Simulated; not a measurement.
## Molecular dynamics of Li₁₅O₈, charge -1

The input (input.yaml):

```yaml
accuracy: low
crystal:
  lattice:
    - [0.0, 4.7022, 4.7022]
    - [4.7022, 0.0, 4.7022]
    - [4.7022, 4.7022, 0.0]
  atoms:
    - { symbol: Li, position: [0.11606464, 0.13256434, 0.16002954] }
    - { symbol: O, position: [0.00024121, 0.00862739, 0.00770449] }
    - { symbol: Li, position: [0.13286903, 0.1292509, 0.64811388] }
    - { symbol: Li, position: [0.41592746, 0.35870843, 0.96462455] }
    - { symbol: O, position: [0.00859426, 0.04617106, 0.50523376] }
    - { symbol: Li, position: [0.35256537, 0.45773433, 0.370442] }
    - { symbol: Li, position: [0.43316281, 0.90447089, 0.39170375] }
    - { symbol: O, position: [-0.00724269, 0.48158452, 0.00057614] }
    - { symbol: Li, position: [0.15149128, 0.59142393, 0.69075663] }
    - { symbol: Li, position: [0.41671609, 0.89641779, 0.85551437] }
    - { symbol: O, position: [0.02461647, 0.4929326, 0.53576061] }
    - { symbol: Li, position: [0.62926849, 0.13142021, 0.23174203] }
    - { symbol: Li, position: [0.85627313, 0.40379347, 0.44059245] }
    - { symbol: O, position: [0.52571556, -0.00655691, 0.01915641] }
    - { symbol: Li, position: [0.6578456, 0.13055991, 0.64121824] }
    - { symbol: Li, position: [0.90417139, 0.34839362, 0.89959026] }
    - { symbol: O, position: [0.53535279, -0.03040403, 0.53335228] }
    - { symbol: Li, position: [0.66341389, 0.66328201, 0.12460806] }
    - { symbol: Li, position: [0.89809142, 0.82658933, 0.38836945] }
    - { symbol: O, position: [0.53009854, 0.46514779, 0.05386769] }
    - { symbol: Li, position: [0.64811831, 0.61170872, 0.70195587] }
    - { symbol: Li, position: [0.86836865, 0.90996644, 0.85398024] }
    - { symbol: O, position: [0.53615715, 0.53498426, 0.56156559] }
total_charge: -1
basis:
  ecutwfc: 420.0
kpoints:
  mp_grid: { grid: [2, 2, 2] }
hamiltonian:
  xc: lda
scf:
  occupations: { method: fermi_dirac, width: 0.05 }
  lower_state_search: "off"
md:
  timestep: 1
  n_steps: 260
  ensemble: nvt_langevin
  temperature: 2400.0
  initial_velocities: maxwell_boltzmann
  seed: 965836
  friction: 0.02
```

Launched with:

```bash
$ dft run input.yaml --threads 1 --pin off --max-ram 3072MiB --backend cpu --events-out ev --progress --plain --runs-dir out
```

It goes on from the last frame of an earlier run, with new velocities.

Output, in part (step lines):

```
md step     0: t =     0.00 fs  T =  2295.7 K  F+E_penalty+E_count = -7483.62089229 eV  E_kin = 6.824928 eV  (11 SCF iters)
md step     1: t =     1.00 fs  T =  2266.1 K  F+E_penalty+E_count = -7483.64324129 eV  E_kin = 6.737012 eV  (7 SCF iters)
md step     2: t =     2.00 fs  T =  2434.6 K  F+E_penalty+E_count = -7483.57235344 eV  E_kin = 7.238000 eV  (7 SCF iters)
md step     3: t =     3.00 fs  T =  2347.8 K  F+E_penalty+E_count = -7483.40353421 eV  E_kin = 6.980090 eV  (7 SCF iters)
md step     4: t =     4.00 fs  T =  2119.7 K  F+E_penalty+E_count = -7483.15470013 eV  E_kin = 6.301807 eV  (7 SCF iters)
md step     5: t =     5.00 fs  T =  1974.0 K  F+E_penalty+E_count = -7482.83346836 eV  E_kin = 5.868625 eV  (5 SCF iters)
md step     6: t =     6.00 fs  T =  1782.7 K  F+E_penalty+E_count = -7482.45088555 eV  E_kin = 5.300012 eV  (5 SCF iters)
md step     7: t =     7.00 fs  T =  1479.5 K  F+E_penalty+E_count = -7482.08151457 eV  E_kin = 4.398528 eV  (5 SCF iters)
[... lines left out ...]
md step   260: t =   260.00 fs  T =  1596.5 K  F+E_penalty+E_count = -7481.68843591 eV  E_kin = 4.746337 eV  (7 SCF iters)
```

The steps, from the saved trajectory:

| time (fs) | T (K) | potential energy less start (eV) |
| --- | --- | --- |
| 0.0 | 2296 | 0.000 |
| 8.0 | 1186 | 1.802 |
| 16.0 | 1844 | 1.834 |
| 24.0 | 1821 | 1.900 |
| 32.0 | 1870 | 2.346 |
| 40.0 | 2501 | 0.693 |
| 48.0 | 2474 | 0.791 |
| 56.0 | 1967 | 2.466 |
| 64.0 | 1754 | 3.699 |
| 72.0 | 1906 | 3.043 |
| 80.0 | 2052 | 2.196 |
| 88.0 | 1771 | 1.701 |
| 96.0 | 1686 | 2.569 |
| 104.0 | 1998 | 1.464 |
| 112.0 | 2005 | 0.744 |
| 120.0 | 1872 | 0.789 |
| 128.0 | 2120 | 1.013 |
| 136.0 | 2977 | 1.092 |
| 144.0 | 2248 | 1.607 |
| 152.0 | 1762 | 1.865 |
| 160.0 | 1952 | 2.638 |
| 168.0 | 1623 | 4.395 |
| 176.0 | 1659 | 5.287 |
| 184.0 | 2160 | 4.649 |
| 192.0 | 2088 | 3.226 |
| 200.0 | 2391 | 2.936 |
| 208.0 | 1646 | 3.170 |
| 216.0 | 2060 | 1.603 |
| 224.0 | 1878 | 1.637 |
| 232.0 | 1818 | 1.751 |
| 240.0 | 1647 | 2.579 |
| 248.0 | 1364 | 2.531 |
| 256.0 | 1313 | 2.142 |

All steps were run. The mean temperature of the second half is 19 % below the set value. A run of 0.26 ps of so small a system gives no equilibrium averages. Limits of this set-up: coarse k mesh, low accuracy level, charged cell in a uniform background, uncorrected.

Mean squared displacements from the first frame to the last, about the centre of mass: Li 0.49 Å², O 0.17 Å².

Last frame:

```xyz
23
Lattice="0.0000 4.7022 4.7022 4.7022 0.0000 4.7022 4.7022 4.7022 0.0000" Properties=species:S:1:pos:R:3
Li 1.099 1.611 1.409
O 0.009 -0.069 0.679
Li 3.187 3.512 1.492
Li 5.543 5.714 3.714
O 2.184 2.355 0.270
Li 3.348 3.258 4.182
Li 5.529 4.144 6.345
O 1.954 -0.205 2.497
Li 5.902 2.721 3.631
Li 8.148 5.431 6.231
O 4.508 2.220 2.579
Li 1.098 3.472 3.852
Li 3.240 5.673 6.196
O -0.077 2.759 2.779
Li 2.915 5.994 3.785
Li 4.932 8.687 7.034
O 2.475 4.688 2.618
Li 3.404 3.545 6.314
Li 3.822 5.688 8.876
O 2.201 2.077 4.888
Li 5.535 6.085 6.160
Li 8.637 7.855 8.995
O 4.374 4.798 5.198
```

Time of the run: 14 min on 1 thread of Intel(R) Xeon(R) Platinum 8488C (Sapphire Rapids), on a shared host, peak memory 0.62 GiB.
